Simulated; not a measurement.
# BaTiO3 (R3m): scan of the energy under strain in Python

What does a strain cost in BaTiO3 (R3m)? A script is to give a scan of the energy under strain; the system is BaTiO3 (R3m).

Program: an electronic-structure code, driven from Python. Level of theory: DFT r2SCAN, plane waves, PAW. These are calculated values, not measurements.

## (1) The system

The structure is trigonal, space group R3m (No. 160). The conventional cell has a = 5.655 Å, b = 5.655 Å, c = 6.955 Å, α = 90.00°, β = 90.00°, γ = 120.00°. Around Ba (site symmetry 3m) lie 12 O at 2.79 to 2.89 Å. Ti (site symmetry 3m) is surrounded by 6 O at 1.87 to 2.14 Å. O (site symmetry m) has 2 Ti at 1.87 to 2.14 Å as nearest neighbours.

No structure file is read: the coordinates are typed or built in the script.

## (2) Script

The input, strain_batio3.py:

```python
# -*- coding: utf-8 -*-
"""A shear strain scan of BaTiO3."""

import warnings

import dft
import matplotlib.pyplot as plt
import numpy as np

vectors0 = np.array([
    [2.82737, 1.63238, 2.31839],
    [-2.82737, 1.63238, 2.31839],
    [0.0, -3.26476, 2.31839],
])
sites = [
    ("Ba", [0.0, 0.0, 0.0]),
    ("Ti", [0.4845, 0.4845, 0.4845]),
    ("O", [0.5086, 0.5086, 0.0175]),
    ("O", [0.0175, 0.5086, 0.5086]),
    ("O", [0.5086, 0.0175, 0.5086]),
]


def build(cell):
    crystal = dft.Crystal(lattice=dft.Lattice.of(cell))
    for symbol, position in sites:
        crystal = crystal.atom(symbol, position)
    return crystal


def main():
    warnings.simplefilter("ignore", dft.DeckWarning)

    # clamped ions: the fractional positions stay as typed
    values = np.linspace(-0.02, 0.02, 7)
    energies = []
    for d in values:
        strain = np.array([[0, d / 2, 0], [d / 2, 0, 0], [0, 0, 0]])
        cell = vectors0 @ (np.eye(3) + strain)
        model = build(cell).calculation()
        model = model.functional("r2scan")
        model = model.pseudopotentials("paw").mixing("anderson", preconditioner="kerker_dos")
        model = model.occupations("fermi_dirac", width=0.05).basis(520)
        model = model.kpoints(5, 5, 5).stress()
        rep = model.run(threads=1, backend="cpu").report
        energies.append(rep["free_energy_ev"] / len(sites))
        s = rep["stress_gpa"]
        print(f"d = {d:+.4f}  stress xx yy zz xy (GPa, compression positive): {s[0][0]:8.3f} {s[1][1]:8.3f} {s[2][2]:8.3f} {s[0][1]:8.3f}")
    energies = np.array(energies)

    for value, e in zip(values, energies):
        print(f"strain {value:7.3f}   E - Emin = {1000 * (e - energies.min()):9.3f} meV/atom")
    plt.figure(figsize=(4.5, 3))
    plt.plot(values, 1000 * (energies - energies.min()), "o-")
    plt.xlabel("strain")
    plt.ylabel("meV/atom")
    plt.tight_layout()
    plt.savefig("strain.png", dpi=100)
    curvature = 2 * np.polyfit(values, energies, 3)[1]
    volume = abs(np.linalg.det(vectors0)) / len(sites)
    print(f"d2E/dd2 over the volume: {curvature / volume * 160.21766:.1f} GPa")


if __name__ == "__main__":
    main()
```

## (3) Running it

Run with:

```console
> python strain_batio3.py
```

Log:

```text
d = -0.0200  stress xx yy zz xy (GPa, compression positive):    1.996    1.982    1.897    2.414
d = -0.0133  stress xx yy zz xy (GPa, compression positive):    1.955    1.949    1.875    1.609
d = -0.0067  stress xx yy zz xy (GPa, compression positive):    1.931    1.929    1.862    0.804
d = +0.0000  stress xx yy zz xy (GPa, compression positive):    1.923    1.923    1.857   -0.000
d = +0.0067  stress xx yy zz xy (GPa, compression positive):    1.931    1.929    1.862   -0.804
d = +0.0133  stress xx yy zz xy (GPa, compression positive):    1.955    1.949    1.875   -1.609
d = +0.0200  stress xx yy zz xy (GPa, compression positive):    1.996    1.982    1.897   -2.414
strain  -0.020   E - Emin =     1.954 meV/atom
strain  -0.013   E - Emin =     0.869 meV/atom
strain  -0.007   E - Emin =     0.218 meV/atom
strain   0.000   E - Emin =     0.000 meV/atom
strain   0.007   E - Emin =     0.218 meV/atom
strain   0.013   E - Emin =     0.869 meV/atom
strain   0.020   E - Emin =     1.954 meV/atom
d2E/dd2 over the volume: 121.9 GPa
```

It took 3.2 min on 1 thread of Arm Neoverse V1, shared host; peak memory 0.52 GiB.

## (4) The engine's runs

One row for each of the 7 runs:

| run | strain | energy from run 4 (meV/atom) | pressure (GPa) | SCF cycles | CPU time (s) |
| --- | --- | --- | --- | --- | --- |
| 1 | -0.020 | 1.95 | 1.96 | 9 | 30 |
| 2 | -0.013 | 0.87 | 1.93 | 9 | 30 |
| 3 | -0.007 | 0.22 | 1.91 | 9 | 30 |
| 4 | 0.000 | 0.00 | 1.90 | 8 | 9.1 |
| 5 | 0.007 | 0.22 | 1.91 | 9 | 30 |
| 6 | 0.013 | 0.87 | 1.93 | 9 | 30 |
| 7 | 0.020 | 1.95 | 1.96 | 9 | 30 |

## (5) Outcome

| quantity | value |
| --- | --- |
| curvature under the strain | 121.9 GPa |
| runs compared | 7 |
| range of energy | 1.95 meV/atom |
| lowest point, strain | 0.000 |

Against the unstrained cell the energy per atom changes by +1.95 meV at one end of the scan and +1.95 meV at the other, and its second derivative over the volume is 121.9 GPa. No spin polarisation was allowed. The curvature belongs to this strain pattern and to the cell's stress; it equals a single elastic constant only for simple patterns. The ions keep their fractional positions (clamped ions).
